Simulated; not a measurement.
Molecular dynamics of Nb12Ru12CO

Input file:

```yaml
crystal:
  lattice:
    - [6.368, 0.0, 0.0]
    - [0.0, 6.368, 0.0]
    - [0.0, 0.0, 22.96]
  atoms:
    - { symbol: Nb, position: [0.0, 0.0, 0.043554] }
    - { symbol: Ru, position: [0.25, 0.25, 0.112892] }
    - { symbol: Nb, position: [0.0, 0.0, 0.18223] }
    - { symbol: Ru, position: [0.25, 0.25, 0.2515679] }
    - { symbol: Nb, position: [0.0, 0.0, 0.3209059] }
    - { symbol: Ru, position: [0.25, 0.25, 0.3902439] }
    - { symbol: Nb, position: [0.0, 0.5, 0.043554] }
    - { symbol: Ru, position: [0.25, 0.75, 0.112892] }
    - { symbol: Nb, position: [0.0, 0.5, 0.18223] }
    - { symbol: Ru, position: [0.25, 0.75, 0.2515679] }
    - { symbol: Nb, position: [0.0, 0.5, 0.3209059] }
    - { symbol: Ru, position: [0.25, 0.75, 0.3902439] }
    - { symbol: Nb, position: [0.5, 0.0, 0.043554] }
    - { symbol: Ru, position: [0.75, 0.25, 0.112892] }
    - { symbol: Nb, position: [0.5, 0.0, 0.18223] }
    - { symbol: Ru, position: [0.75, 0.25, 0.2515679] }
    - { symbol: Nb, position: [0.5, 0.0, 0.3209059] }
    - { symbol: Ru, position: [0.75, 0.25, 0.3902439] }
    - { symbol: Nb, position: [0.5, 0.5, 0.043554] }
    - { symbol: Ru, position: [0.75, 0.75, 0.112892] }
    - { symbol: Nb, position: [0.5, 0.5, 0.18223] }
    - { symbol: Ru, position: [0.75, 0.75, 0.2515679] }
    - { symbol: Nb, position: [0.5, 0.5, 0.3209059] }
    - { symbol: Ru, position: [0.75, 0.75, 0.3902439] }
    - { symbol: C, position: [0.2519333, 0.0124873, 0.5509786] }
    - { symbol: O, position: [0.2519333, 0.0124873, 0.6015012] }
basis:
  ecutwfc: 420.0
kpoints:
  mp_grid: { grid: [2, 2, 1] }
hamiltonian:
  xc: pbe
scf:
  occupations: { method: fermi_dirac, width: 0.15 }
  lower_state_search: "off"
md:
  timestep: 1.5
  n_steps: 360
  ensemble: nve
  initial_velocities: zero
  seed: 222588
  initial_site_velocities:
    - { site: 24, velocity: [0.008029, 0.0, -0.022061] }
    - { site: 25, velocity: [0.008029, 0.0, -0.022061] }
  constraints: [{ sites: [0, 6, 12, 18] }]
```

Command:

```bash
$ dft run input.yaml --threads 4 --pin off --max-ram 10240MiB --backend cpu --events-out ev --progress --plain --runs-dir out
```

It starts from an unrelaxed structure (largest force component 2.52 eV/Å).

Output, in part (step lines):

```
md step     0: t =     0.00 fs  T =   281.3 K  F+E_penalty+E_count = -125979.37524745 eV  E_kin = 0.800007 eV  conserved = -125978.57524071 eV  (11 SCF iters)
md step     1: t =     1.50 fs  T =   286.1 K  F+E_penalty+E_count = -125979.38949710 eV  E_kin = 0.813544 eV  conserved = -125978.57595289 eV  (9 SCF iters)
md step     2: t =     3.00 fs  T =   296.3 K  F+E_penalty+E_count = -125979.42009873 eV  E_kin = 0.842708 eV  conserved = -125978.57739024 eV  (9 SCF iters)
md step     3: t =     4.50 fs  T =   305.3 K  F+E_penalty+E_count = -125979.44604474 eV  E_kin = 0.868134 eV  conserved = -125978.57791029 eV  (9 SCF iters)
md step     4: t =     6.00 fs  T =   310.9 K  F+E_penalty+E_count = -125979.46081887 eV  E_kin = 0.884245 eV  conserved = -125978.57657410 eV  (8 SCF iters)
md step     5: t =     7.50 fs  T =   319.7 K  F+E_penalty+E_count = -125979.48437937 eV  E_kin = 0.909233 eV  conserved = -125978.57514615 eV  (7 SCF iters)
md step     6: t =     9.00 fs  T =   337.9 K  F+E_penalty+E_count = -125979.53689189 eV  E_kin = 0.960951 eV  conserved = -125978.57594054 eV  (5 SCF iters)
md step     7: t =    10.50 fs  T =   362.0 K  F+E_penalty+E_count = -125979.60711712 eV  E_kin = 1.029396 eV  conserved = -125978.57772116 eV  (5 SCF iters)
[... lines left out ...]
md step   360: t =   540.00 fs  T =   639.6 K  F+E_penalty+E_count = -125980.39531522 eV  E_kin = 1.818811 eV  conserved = -125978.57650420 eV  (8 SCF iters)
```

The steps, from the saved trajectory:

| time (fs) | T (K) | potential energy less start (eV) | conserved less start (meV/atom) |
| --- | --- | --- | --- |
| 0 | 281 | 0.000 | 0.00 |
| 18 | 476 | -0.555 | -0.08 |
| 36 | 732 | -1.284 | -0.13 |
| 54 | 715 | -1.234 | -0.06 |
| 72 | 654 | -1.059 | 0.00 |
| 90 | 979 | -1.987 | -0.09 |
| 108 | 670 | -1.102 | 0.16 |
| 126 | 1154 | -2.483 | -0.10 |
| 144 | 649 | -1.047 | -0.02 |
| 162 | 649 | -1.046 | -0.01 |
| 180 | 1113 | -2.369 | -0.16 |
| 198 | 974 | -1.970 | -0.07 |
| 216 | 759 | -1.361 | -0.05 |
| 234 | 646 | -1.038 | -0.04 |
| 252 | 762 | -1.369 | -0.07 |
| 270 | 922 | -1.824 | -0.08 |
| 288 | 900 | -1.762 | -0.07 |
| 306 | 753 | -1.345 | -0.08 |
| 324 | 518 | -0.673 | 0.00 |
| 342 | 853 | -1.628 | -0.11 |
| 360 | 890 | -1.731 | -0.06 |
| 378 | 709 | -1.219 | -0.09 |
| 396 | 593 | -0.889 | -0.06 |
| 414 | 801 | -1.480 | -0.07 |
| 432 | 800 | -1.477 | -0.07 |
| 450 | 613 | -0.944 | -0.07 |
| 468 | 598 | -0.902 | -0.06 |
| 486 | 874 | -1.688 | -0.11 |
| 504 | 907 | -1.782 | -0.05 |
| 522 | 816 | -1.521 | -0.05 |
| 540 | 640 | -1.020 | -0.05 |

All steps were run. The conserved energy stayed within 0.29 meV per atom of its start (net change -0.049 meV per atom), so the integration is sound. A run of 0.54 ps of so small a system gives no equilibrium averages. Limits of this set-up: coarse k mesh, slab without dipole correction, no dispersion correction for a molecule that may bind weakly.

Mean squared displacements from the first frame to the last: Nb 0.02 Å², Ru 0.10 Å², C 19.64 Å², O 20.23 Å².

Last frame:

```xyz
26
Lattice="6.3680 0.0000 0.0000 0.0000 6.3680 0.0000 0.0000 0.0000 22.9600" Properties=species:S:1:pos:R:3
Nb 0.000 0.000 1.000
Ru 1.701 1.662 2.396
Nb 0.024 -0.027 4.098
Ru 1.582 1.606 5.556
Nb -0.004 -0.082 7.297
Ru 1.673 1.578 8.682
Nb 0.000 3.184 1.000
Ru 1.667 4.903 2.441
Nb 0.041 3.171 3.967
Ru 1.665 4.635 5.738
Nb -0.017 3.110 7.546
Ru 1.702 5.068 8.437
Nb 3.184 0.000 1.000
Ru 4.848 1.678 2.343
Nb 3.182 -0.045 3.961
Ru 4.771 1.522 5.649
Nb 3.374 0.015 7.262
Ru 4.854 1.604 8.823
Nb 3.184 3.184 1.000
Ru 4.873 4.889 2.344
Nb 3.258 3.220 3.992
Ru 4.787 4.744 5.589
Nb 3.194 3.024 7.514
Ru 4.731 4.667 8.445
C 3.119 -3.140 10.008
O 3.021 -3.298 11.200
```

Run time: 48 min on 4 threads of Intel(R) Xeon(R) Platinum 8488C (Sapphire Rapids), on a shared host, peak memory 4 GiB.
